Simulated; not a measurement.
# ZrC+ (quartet): PBE, BLYP, r2SCAN, PBE0, B3LYP, wB97M-V, B2PLYP, RPA-PBE over vertical gaps between states, def2-TZVPP

How well do these functionals follow the top wave-function level for ZrC+ (quartet) over vertical gaps between states?

Computed with an electronic-structure code, Gaussian basis. Level: def2-TZVPP, all electrons in the functionals, frozen cores in the correlation of double hybrids and RPA.

Plan: PBE, BLYP, r2SCAN, PBE0, B3LYP, wB97M-V, B2PLYP, RPA-PBE, at charge 1, quartet; charge 1, doublet; charge 1, sextet (not every functional at every point).

8 further runs of the same task are left out: 7 for a known fault of the program, 1 set aside as unsound or not needed.

**1. The geometry**

The geometry is a PBE0/def2-TZVP stationary point (not a proven minimum). No spin-orbit coupling is included. Elements past krypton take def2 core potentials.

2 atoms, charge 1, spin multiplicity 4.

Atoms are counted from 1 here; the program's logs count them from 0.

Bond lengths: Zr1–C2 1.897 Å.

No dispersion term is added; wB97M-V holds VV10 nonlocal correlation. B3LYP takes the VWN-RPA correlation.

The geometry shown and the zero of energy belong to the point charge 1, quartet. The yardstick, UCCSD(T), and other wave-function levels (R restricted, U unrestricted, valence and pair active spaces) come from earlier runs.

**2. PBE, charge 1, quartet**

in.yaml

```yaml
crystal:
  periodic: [false, false, false]
  atoms:
    - {symbol: Zr, position_ang: [0.000000, 0.000000, 0.000000]}
    - {symbol: C, position_ang: [0.000000, 0.000000, 1.897000]}
basis:
  gaussian: {orbitals: def2-TZVPP}
total_charge: 1
magnetization: {spin_polarized: true, initial_magnetization: 3}
hamiltonian: {xc: {name: PBE}}
output: {orbitals: {seedname: orbitals}}
```

Launch:

```bash
$ dft run in.yaml --threads 1 --pin off --events-out ev --progress --plain --max-ram 4096MiB --backend cpu
```

What it wrote:

```text
Functional definition: PBE
  name "PBE"
  cite "Perdew, Burke & Ernzerhof, Phys. Rev. Lett. 77, 3865 (1996) doi:10.1103/PhysRevLett.77.3865"
  parent pbe
  parameter kappa = 0.804
  parameter beta = 0.06672455060314922
  exchange = pbe_x(kappa = kappa, mu = beta*pi^2/3)
  correlation = pbe_c(beta = beta)
492 factors; their error is unknown
mean field evaluation 1: about -2285.0040 eV, gradient 5.6e1 eV
mean field evaluation 2: about -2154.2577 eV, gradient 1.1e2 eV
mean field evaluation 4: about -2296.3745 eV, gradient 3.4e1 eV
mean field evaluation 8: about -2302.7020 eV, gradient 1.3e-1 eV
mean field evaluation 16: about -2302.6995 eV, gradient 3.1e-4 eV
mean field evaluation 32: about -2302.5587 eV, gradient 6.9e-4 eV
mean field evaluation 64: about -2302.0629 eV, gradient 1.0e-2 eV
mean field evaluation 96: about -2298.7110 eV, gradient 1.6e1 eV
mean field evaluation 128: about -2302.5587 eV, gradient 1.1e-1 eV
mean field -2302.69948645 eV, -84.6226453013 hartree, gradient 1.8e-5 eV, S^2 3.755253; 14 other end points of the search recorded, 0 dependent functions left out
reference -2302.69952395 eV, -84.6226466792 hartree; 10, 7 occupied and 77, 80 virtual orbitals, 492 factors
Total energy: -2302.69952395 eV, -84.6226466792 hartree
```

Wall time 14 s (1 thread of AMD EPYC 7R13, shared host).

From the report: ⟨S²⟩ of the determinant 3.755 (pure quartet: 3.75).

**3. PBE, charge 1, doublet**

Edit in.yaml of step 2 so:

```diff
@@ -8,3 +8,3 @@
 total_charge: 1
-magnetization: {spin_polarized: true, initial_magnetization: 3}
+magnetization: {spin_polarized: true, initial_magnetization: 1}
 hamiltonian: {xc: {name: PBE}}
```

Same command.

What it wrote, cut to the lines that bear on the results:

```text
Functional definition: PBE
  name "PBE"
  cite "Perdew, Burke & Ernzerhof, Phys. Rev. Lett. 77, 3865 (1996) doi:10.1103/PhysRevLett.77.3865"
  parent pbe
[...]
492 factors; their error is unknown
[...]
mean field -2303.45256986 eV, -84.6503206062 hartree, gradient 1.4e-5 eV, S^2 0.760713; 11 other end points of the search recorded, 0 dependent functions left out
reference -2303.45260570 eV, -84.6503219232 hartree; 9, 8 occupied and 78, 79 virtual orbitals, 492 factors
Total energy: -2303.45260570 eV, -84.6503219232 hartree
```

Wall time 16 s (1 thread of AMD EPYC 7R13, shared host).

From the report: ⟨S²⟩ of the determinant 0.761 (pure doublet: 0.75).

From charge 1, quartet: -72.7 kJ/mol.

**4. PBE, charge 1, sextet**

Edit in.yaml of step 3 so:

```diff
@@ -8,3 +8,3 @@
 total_charge: 1
-magnetization: {spin_polarized: true, initial_magnetization: 1}
+magnetization: {spin_polarized: true, initial_magnetization: 5}
 hamiltonian: {xc: {name: PBE}}
```

Same command.

What it wrote:

```text
Functional definition: PBE
  name "PBE"
  cite "Perdew, Burke & Ernzerhof, Phys. Rev. Lett. 77, 3865 (1996) doi:10.1103/PhysRevLett.77.3865"
  parent pbe
  parameter kappa = 0.804
  parameter beta = 0.06672455060314922
  exchange = pbe_x(kappa = kappa, mu = beta*pi^2/3)
  correlation = pbe_c(beta = beta)
492 factors; their error is unknown
mean field evaluation 1: about -2293.8351 eV, gradient 3.6e1 eV
mean field evaluation 2: about -2267.8422 eV, gradient 7.0e1 eV
mean field evaluation 4: about -2300.9699 eV, gradient 8.6e0 eV
mean field evaluation 8: about -2301.3996 eV, gradient 6.8e-2 eV
mean field evaluation 16: about -2301.3996 eV, gradient 3.9e-5 eV
mean field evaluation 32: about -2301.3996 eV, gradient 6.6e-5 eV
mean field evaluation 64: about -2299.4085 eV, gradient 7.0e0 eV
mean field evaluation 96: about -2301.3904 eV, gradient 5.3e-1 eV
mean field -2301.39962370 eV, -84.5748762264 hartree, gradient 1.1e-5 eV, S^2 8.751580; 7 other end points of the search recorded, 0 dependent functions left out
reference -2301.39966572 eV, -84.5748777706 hartree; 11, 6 occupied and 76, 81 virtual orbitals, 492 factors
Total energy: -2301.39966572 eV, -84.5748777706 hartree
```

Run time: 10 s. Hardware: 1 thread of AMD EPYC 7R13, shared host.

From the report: ⟨S²⟩ of the determinant 8.752 (pure sextet: 8.75).

From charge 1, quartet: +125.4 kJ/mol.

**5. BLYP, charge 1, quartet**

in.yaml

```yaml
crystal:
  periodic: [false, false, false]
  atoms:
    - {symbol: Zr, position_ang: [0.000000, 0.000000, 0.000000]}
    - {symbol: C, position_ang: [0.000000, 0.000000, 1.897000]}
basis:
  gaussian: {orbitals: def2-TZVPP}
total_charge: 1
magnetization: {spin_polarized: true, initial_magnetization: 3}
hamiltonian: {xc: {name: BLYP}}
```

The command is unchanged.

What it wrote, cut to the lines that bear on the results:

```text
Functional definition: BLYP
  name "BLYP"
  cite "Becke, Phys. Rev. A 38, 3098 (1988) doi:10.1103/PhysRevA.38.3098"
  cite "Lee, Yang & Parr, Phys. Rev. B 37, 785 (1988) doi:10.1103/PhysRevB.37.785"
[...]
492 factors; their error is unknown
[...]
mean field -2302.80762494 eV, -84.6266193173 hartree, gradient 1.2e-5 eV, S^2 3.755400; 13 other end points of the search recorded, 0 dependent functions left out
reference -2302.80788072 eV, -84.6266287172 hartree; 10, 7 occupied and 77, 80 virtual orbitals, 492 factors
Total energy: -2302.80788072 eV, -84.6266287172 hartree
```

Wall time 16 s (1 thread of AMD EPYC 7R13, shared host).

From the report: ⟨S²⟩ of the determinant 3.755 (pure quartet: 3.75).

**6. BLYP, charge 1, sextet**

Edit in.yaml of step 5 so:

```diff
@@ -8,3 +8,3 @@
 total_charge: 1
-magnetization: {spin_polarized: true, initial_magnetization: 3}
+magnetization: {spin_polarized: true, initial_magnetization: 5}
 hamiltonian: {xc: {name: BLYP}}
```

Same command.

What it wrote, cut to the lines that bear on the results:

```text
Functional definition: BLYP
  name "BLYP"
  cite "Becke, Phys. Rev. A 38, 3098 (1988) doi:10.1103/PhysRevA.38.3098"
  cite "Lee, Yang & Parr, Phys. Rev. B 37, 785 (1988) doi:10.1103/PhysRevB.37.785"
[...]
492 factors; their error is unknown
[...]
mean field -2301.42938572 eV, -84.5759699602 hartree, gradient 2.7e-5 eV, S^2 8.751879; 7 other end points of the search recorded, 0 dependent functions left out
reference -2301.42963962 eV, -84.5759792909 hartree; 11, 6 occupied and 76, 81 virtual orbitals, 492 factors
Total energy: -2301.42963962 eV, -84.5759792909 hartree
```

It took 9.5 s on 1 thread of AMD EPYC 7R13, shared host.

From the report: ⟨S²⟩ of the determinant 8.752 (pure sextet: 8.75).

From charge 1, quartet: +133.0 kJ/mol.

**7. r2SCAN, charge 1, quartet**

Edit in.yaml of step 6 so:

```diff
@@ -8,3 +8,3 @@
 total_charge: 1
-magnetization: {spin_polarized: true, initial_magnetization: 5}
-hamiltonian: {xc: {name: BLYP}}
+magnetization: {spin_polarized: true, initial_magnetization: 3}
+hamiltonian: {xc: {name: r2SCAN}}
```

Same command.

What it wrote, cut to the lines that bear on the results:

```text
Functional definition: r2SCAN
  name "r2SCAN"
  cite "Furness, Kaplan, Ning, Perdew & Sun, J. Phys. Chem. Lett. 11, 8208 (2020) doi:10.1021/acs.jpclett.0c02405"
  cite "Furness, Kaplan, Ning, Perdew & Sun, J. Phys. Chem. Lett. 11, 9248 (2020) doi:10.1021/acs.jpclett.0c03077"
  parent r2scan
[...]
492 factors; their error is unknown
[...]
mean field -2303.77576620 eV, -84.6621978527 hartree, gradient 8.9e-6 eV, S^2 3.764415; 10 other end points of the search recorded, 0 dependent functions left out
reference -2303.77578021 eV, -84.6621983673 hartree; 10, 7 occupied and 77, 80 virtual orbitals, 492 factors
Total energy: -2303.77578021 eV, -84.6621983673 hartree
```

Run time: 20 s. Hardware: 1 thread of AMD EPYC 7R13, shared host; peak memory 0.25 GiB.

From the report: ⟨S²⟩ of the determinant 3.764 (pure quartet: 3.75).

**8. r2SCAN, charge 1, doublet**

Edit in.yaml of step 7 so:

```diff
@@ -8,3 +8,3 @@
 total_charge: 1
-magnetization: {spin_polarized: true, initial_magnetization: 3}
+magnetization: {spin_polarized: true, initial_magnetization: 1}
 hamiltonian: {xc: {name: r2SCAN}}
```

Same command.

What it wrote, cut to the lines that bear on the results:

```text
Functional definition: r2SCAN
  name "r2SCAN"
  cite "Furness, Kaplan, Ning, Perdew & Sun, J. Phys. Chem. Lett. 11, 8208 (2020) doi:10.1021/acs.jpclett.0c02405"
  cite "Furness, Kaplan, Ning, Perdew & Sun, J. Phys. Chem. Lett. 11, 9248 (2020) doi:10.1021/acs.jpclett.0c03077"
  parent r2scan
[...]
492 factors; their error is unknown
[...]
mean field -2304.31367084 eV, -84.6819654836 hartree, gradient 7.7e-6 eV, S^2 0.796568; 10 other end points of the search recorded, 0 dependent functions left out
reference -2304.31368460 eV, -84.6819659892 hartree; 9, 8 occupied and 78, 79 virtual orbitals, 492 factors
Total energy: -2304.31368460 eV, -84.6819659892 hartree
```

It took 21 s on 1 thread of AMD EPYC 7R13, shared host.

From the report: ⟨S²⟩ of the determinant 0.797 (pure doublet: 0.75).

From charge 1, quartet: -51.9 kJ/mol.

**9. r2SCAN, charge 1, sextet**

Edit in.yaml of step 8 so:

```diff
@@ -8,3 +8,3 @@
 total_charge: 1
-magnetization: {spin_polarized: true, initial_magnetization: 1}
+magnetization: {spin_polarized: true, initial_magnetization: 5}
 hamiltonian: {xc: {name: r2SCAN}}
```

Same command.

What it wrote, cut to the lines that bear on the results:

```text
Functional definition: r2SCAN
  name "r2SCAN"
  cite "Furness, Kaplan, Ning, Perdew & Sun, J. Phys. Chem. Lett. 11, 8208 (2020) doi:10.1021/acs.jpclett.0c02405"
  cite "Furness, Kaplan, Ning, Perdew & Sun, J. Phys. Chem. Lett. 11, 9248 (2020) doi:10.1021/acs.jpclett.0c03077"
  parent r2scan
[...]
492 factors; their error is unknown
[...]
mean field -2302.80881028 eV, -84.6266628781 hartree, gradient 8.5e-6 eV, S^2 8.753162; 4 other end points of the search recorded, 0 dependent functions left out
reference -2302.80882451 eV, -84.6266634008 hartree; 11, 6 occupied and 76, 81 virtual orbitals, 492 factors
Total energy: -2302.80882451 eV, -84.6266634008 hartree
```

It took 22 s on 1 thread of AMD EPYC 7R13, shared host; peak memory 0.26 GiB.

From the report: ⟨S²⟩ of the determinant 8.753 (pure sextet: 8.75).

From charge 1, quartet: +93.3 kJ/mol.

**10. PBE0, charge 1, quartet**

Edit in.yaml of step 9 so:

```diff
@@ -8,3 +8,4 @@
 total_charge: 1
-magnetization: {spin_polarized: true, initial_magnetization: 5}
-hamiltonian: {xc: {name: r2SCAN}}
+magnetization: {spin_polarized: true, initial_magnetization: 3}
+hamiltonian: {xc: {name: PBE0}}
+output: {orbitals: {seedname: orbitals}}
```

Launched as before.

What it wrote:

```text
Functional definition: PBE0
  name "PBE0"
  cite "Adamo & Barone, J. Chem. Phys. 110, 6158 (1999) doi:10.1063/1.478522"
  cite "Perdew, Burke & Ernzerhof, Phys. Rev. Lett. 77, 3865 (1996) doi:10.1103/PhysRevLett.77.3865"
  parent pbe
  parameter a = 0.25
  parameter kappa = 0.804
  parameter beta = 0.06672455060314922
  exchange = (1 - a)*pbe_x(kappa = kappa, mu = beta*pi^2/3) + a*exact_x
  correlation = pbe_c(beta = beta)
570 factors; their error is unknown
mean field evaluation 1: about -2286.1693 eV, gradient 5.2e1 eV
mean field evaluation 2: about -2184.4029 eV, gradient 1.2e2 eV
mean field evaluation 4: about -2301.2874 eV, gradient 8.8e0 eV
mean field evaluation 8: about -2301.9621 eV, gradient 1.2e0 eV
mean field evaluation 16: about -2302.0854 eV, gradient 1.2e-1 eV
mean field evaluation 32: about -2302.0856 eV, gradient 2.8e-5 eV
mean field -2302.08555400 eV, -84.6000836999 hartree, gradient 1.0e-5 eV, S^2 3.759424; 4 other end points of the search recorded, 0 dependent functions left out
reference -2302.08558120 eV, -84.6000846995 hartree; 10, 7 occupied and 77, 80 virtual orbitals, 570 factors
Total energy: -2302.08558120 eV, -84.6000846995 hartree
```

Run time: 4.1 s. Hardware: 1 thread of AMD EPYC 7R13, shared host.

From the report: ⟨S²⟩ of the determinant 3.759 (pure quartet: 3.75).

**11. PBE0, charge 1, doublet**

Edit in.yaml of step 10 so:

```diff
@@ -8,3 +8,3 @@
 total_charge: 1
-magnetization: {spin_polarized: true, initial_magnetization: 3}
+magnetization: {spin_polarized: true, initial_magnetization: 1}
 hamiltonian: {xc: {name: PBE0}}
```

Same command.

What it wrote:

```text
Functional definition: PBE0
  name "PBE0"
  cite "Adamo & Barone, J. Chem. Phys. 110, 6158 (1999) doi:10.1063/1.478522"
  cite "Perdew, Burke & Ernzerhof, Phys. Rev. Lett. 77, 3865 (1996) doi:10.1103/PhysRevLett.77.3865"
  parent pbe
  parameter a = 0.25
  parameter kappa = 0.804
  parameter beta = 0.06672455060314922
  exchange = (1 - a)*pbe_x(kappa = kappa, mu = beta*pi^2/3) + a*exact_x
  correlation = pbe_c(beta = beta)
570 factors; their error is unknown
mean field evaluation 1: about -2271.2413 eV, gradient 7.5e1 eV
mean field evaluation 2: about -2122.1207 eV, gradient 1.2e2 eV
mean field evaluation 4: about -2301.6074 eV, gradient 1.5e1 eV
mean field evaluation 8: about -2302.6308 eV, gradient 3.0e-1 eV
mean field evaluation 16: about -2302.6570 eV, gradient 1.4e-3 eV
mean field evaluation 32: about -2302.4070 eV, gradient 1.3e0 eV
mean field -2302.65700161 eV, -84.6210840121 hartree, gradient 1.6e-5 eV, S^2 0.788420; 4 other end points of the search recorded, 0 dependent functions left out
reference -2302.65702796 eV, -84.6210849807 hartree; 9, 8 occupied and 78, 79 virtual orbitals, 570 factors
Total energy: -2302.65702796 eV, -84.6210849807 hartree
```

Wall time 3.3 s (1 thread of AMD EPYC 7R13, shared host).

From the report: ⟨S²⟩ of the determinant 0.788 (pure doublet: 0.75).

From charge 1, quartet: -55.1 kJ/mol.

**12. PBE0, charge 1, sextet**

Edit in.yaml of step 11 so:

```diff
@@ -8,3 +8,3 @@
 total_charge: 1
-magnetization: {spin_polarized: true, initial_magnetization: 1}
+magnetization: {spin_polarized: true, initial_magnetization: 5}
 hamiltonian: {xc: {name: PBE0}}
```

Same command.

What it wrote:

```text
Functional definition: PBE0
  name "PBE0"
  cite "Adamo & Barone, J. Chem. Phys. 110, 6158 (1999) doi:10.1063/1.478522"
  cite "Perdew, Burke & Ernzerhof, Phys. Rev. Lett. 77, 3865 (1996) doi:10.1103/PhysRevLett.77.3865"
  parent pbe
  parameter a = 0.25
  parameter kappa = 0.804
  parameter beta = 0.06672455060314922
  exchange = (1 - a)*pbe_x(kappa = kappa, mu = beta*pi^2/3) + a*exact_x
  correlation = pbe_c(beta = beta)
570 factors; their error is unknown
mean field evaluation 1: about -2295.8238 eV, gradient 3.1e1 eV
mean field evaluation 2: about -2284.3564 eV, gradient 5.3e1 eV
mean field evaluation 4: about -2300.9760 eV, gradient 3.0e0 eV
mean field evaluation 8: about -2301.0237 eV, gradient 1.3e-2 eV
mean field evaluation 16: about -2301.0492 eV, gradient 2.9e-5 eV
mean field evaluation 32: about -2301.0492 eV, gradient 1.3e-5 eV
mean field -2301.04921102 eV, -84.5619987977 hartree, gradient 1.3e-5 eV, S^2 8.752052; 3 other end points of the search recorded, 0 dependent functions left out
reference -2301.04924231 eV, -84.5619999476 hartree; 11, 6 occupied and 76, 81 virtual orbitals, 570 factors
Total energy: -2301.04924231 eV, -84.5619999476 hartree
```

Wall time 4.3 s (1 thread of AMD EPYC 7R13, shared host).

From the report: ⟨S²⟩ of the determinant 8.752 (pure sextet: 8.75).

From charge 1, quartet: +100.0 kJ/mol.

**13. B3LYP, charge 1, quartet**

in.yaml

```yaml
crystal:
  periodic: [false, false, false]
  atoms:
    - {symbol: Zr, position_ang: [0.000000, 0.000000, 0.000000]}
    - {symbol: C, position_ang: [0.000000, 0.000000, 1.897000]}
basis:
  gaussian: {orbitals: def2-TZVPP}
total_charge: 1
magnetization: {spin_polarized: true, initial_magnetization: 3}
hamiltonian: {xc: {name: B3LYP}}
```

Launched as before.

What it wrote, cut to the lines that bear on the results:

```text
Functional definition: B3LYP
  name "B3LYP"
  cite "Stephens, Devlin, Chabalowski & Frisch, J. Phys. Chem. 98, 11623 (1994) doi:10.1021/j100096a001"
  cite "Becke, Phys. Rev. A 38, 3098 (1988) doi:10.1103/PhysRevA.38.3098"
  cite "Lee, Yang & Parr, Phys. Rev. B 37, 785 (1988) doi:10.1103/PhysRevB.37.785"
  cite "Vosko, Wilk & Nusair, Can. J. Phys. 58, 1200 (1980) doi:10.1139/p80-159"
[...]
526 factors; their error is unknown
[...]
mean field -2304.06466498 eV, -84.6728146870 hartree, gradient 1.5e-5 eV, S^2 3.758640; 4 other end points of the search recorded, 0 dependent functions left out
reference -2304.06485669 eV, -84.6728217319 hartree; 10, 7 occupied and 77, 80 virtual orbitals, 526 factors
Total energy: -2304.06485669 eV, -84.6728217319 hartree
```

Run time: 5.5 s. Hardware: 1 thread of AMD EPYC 7R13, shared host.

From the report: ⟨S²⟩ of the determinant 3.759 (pure quartet: 3.75).

**14. B3LYP, charge 1, doublet**

Edit in.yaml of step 13 so:

```diff
@@ -8,3 +8,3 @@
 total_charge: 1
-magnetization: {spin_polarized: true, initial_magnetization: 3}
+magnetization: {spin_polarized: true, initial_magnetization: 1}
 hamiltonian: {xc: {name: B3LYP}}
```

Launched as before.

What it wrote, cut to the lines that bear on the results:

```text
Functional definition: B3LYP
  name "B3LYP"
  cite "Stephens, Devlin, Chabalowski & Frisch, J. Phys. Chem. 98, 11623 (1994) doi:10.1021/j100096a001"
  cite "Becke, Phys. Rev. A 38, 3098 (1988) doi:10.1103/PhysRevA.38.3098"
  cite "Lee, Yang & Parr, Phys. Rev. B 37, 785 (1988) doi:10.1103/PhysRevB.37.785"
  cite "Vosko, Wilk & Nusair, Can. J. Phys. 58, 1200 (1980) doi:10.1139/p80-159"
[...]
526 factors; their error is unknown
[...]
mean field -2304.70664244 eV, -84.6964069233 hartree, gradient 2.8e-5 eV, S^2 0.773143; 2 other end points of the search recorded, 0 dependent functions left out
reference -2304.70684738 eV, -84.6964144549 hartree; 9, 8 occupied and 78, 79 virtual orbitals, 526 factors
Total energy: -2304.70684738 eV, -84.6964144549 hartree
```

Wall time 5.5 s (1 thread of AMD EPYC 7R13, shared host).

From the report: ⟨S²⟩ of the determinant 0.773 (pure doublet: 0.75).

From charge 1, quartet: -61.9 kJ/mol.

**15. B3LYP, charge 1, sextet**

Edit in.yaml of step 14 so:

```diff
@@ -8,3 +8,3 @@
 total_charge: 1
-magnetization: {spin_polarized: true, initial_magnetization: 1}
+magnetization: {spin_polarized: true, initial_magnetization: 5}
 hamiltonian: {xc: {name: B3LYP}}
```

Same command.

What it wrote, cut to the lines that bear on the results:

```text
Functional definition: B3LYP
  name "B3LYP"
  cite "Stephens, Devlin, Chabalowski & Frisch, J. Phys. Chem. 98, 11623 (1994) doi:10.1021/j100096a001"
  cite "Becke, Phys. Rev. A 38, 3098 (1988) doi:10.1103/PhysRevA.38.3098"
  cite "Lee, Yang & Parr, Phys. Rev. B 37, 785 (1988) doi:10.1103/PhysRevB.37.785"
  cite "Vosko, Wilk & Nusair, Can. J. Phys. 58, 1200 (1980) doi:10.1139/p80-159"
[...]
526 factors; their error is unknown
[...]
mean field -2302.89406619 eV, -84.6297959747 hartree, gradient 1.8e-5 eV, S^2 8.752143; 2 other end points of the search recorded, 0 dependent functions left out
reference -2302.89425663 eV, -84.6298029734 hartree; 11, 6 occupied and 76, 81 virtual orbitals, 526 factors
Total energy: -2302.89425663 eV, -84.6298029734 hartree
```

Run time: 2.6 s. Hardware: 1 thread of AMD EPYC 7R13, shared host.

From the report: ⟨S²⟩ of the determinant 8.752 (pure sextet: 8.75).

From charge 1, quartet: +112.9 kJ/mol.

**16. wB97M-V, charge 1, quartet**

Edit in.yaml of step 15 so:

```diff
@@ -8,3 +8,4 @@
 total_charge: 1
-magnetization: {spin_polarized: true, initial_magnetization: 5}
-hamiltonian: {xc: {name: B3LYP}}
+magnetization: {spin_polarized: true, initial_magnetization: 3}
+hamiltonian: {xc: {name: wB97M-V}}
+output: {orbitals: {seedname: orbitals}}
```

Same command.

What it wrote, cut to the lines that bear on the results:

```text
Functional definition: wB97M-V
  name "wB97M-V"
  cite "Mardirossian & Head-Gordon, J. Chem. Phys. 144, 214110 (2016) doi:10.1063/1.4952647"
  cite "Becke, J. Chem. Phys. 107, 8554 (1997) doi:10.1063/1.475007"
  cite "Vydrov & Van Voorhis, J. Chem. Phys. 133, 244103 (2010) doi:10.1063/1.3521275"
  # Of w^i u^j: cxij and so on, Table III.
[...]
  gx(w, u) = 1 - cx + cx01*u + cx10*w
  gss(w, u) = css00 + css04*u^4 + css10*w + css20*w^2 + css43*w^4*u^3
  gos(w, u) = cos00 + cos10*w + (cos20 + cos21*u)*w^2 + (cos60 + cos61*u)*w^6
[...]
      + integral(e_c_pw_mod_opposite_spin*gos(b97_w_opposite, b97_u_opposite)) + vv10(b, c)
510 factors; their error is unknown
127 factors; integrals over basis functions are off by at most 1.2e-4 eV
[...]
mean field -2300.96094399 eV, -84.5587550442 hartree, gradient 5.0e-6 eV, S^2 3.771891; 4 other end points of the search recorded, 0 dependent functions left out
reference -2300.96098300 eV, -84.5587564779 hartree; 10, 7 occupied and 77, 80 virtual orbitals, 510 factors
Total energy: -2300.96098300 eV, -84.5587564779 hartree
```

Wall time 21 s (1 thread of AMD EPYC 7R13, shared host); peak memory 0.35 GiB.

From the report: ⟨S²⟩ of the determinant 3.772 (pure quartet: 3.75).

(Part 1 of 2 ends here.)
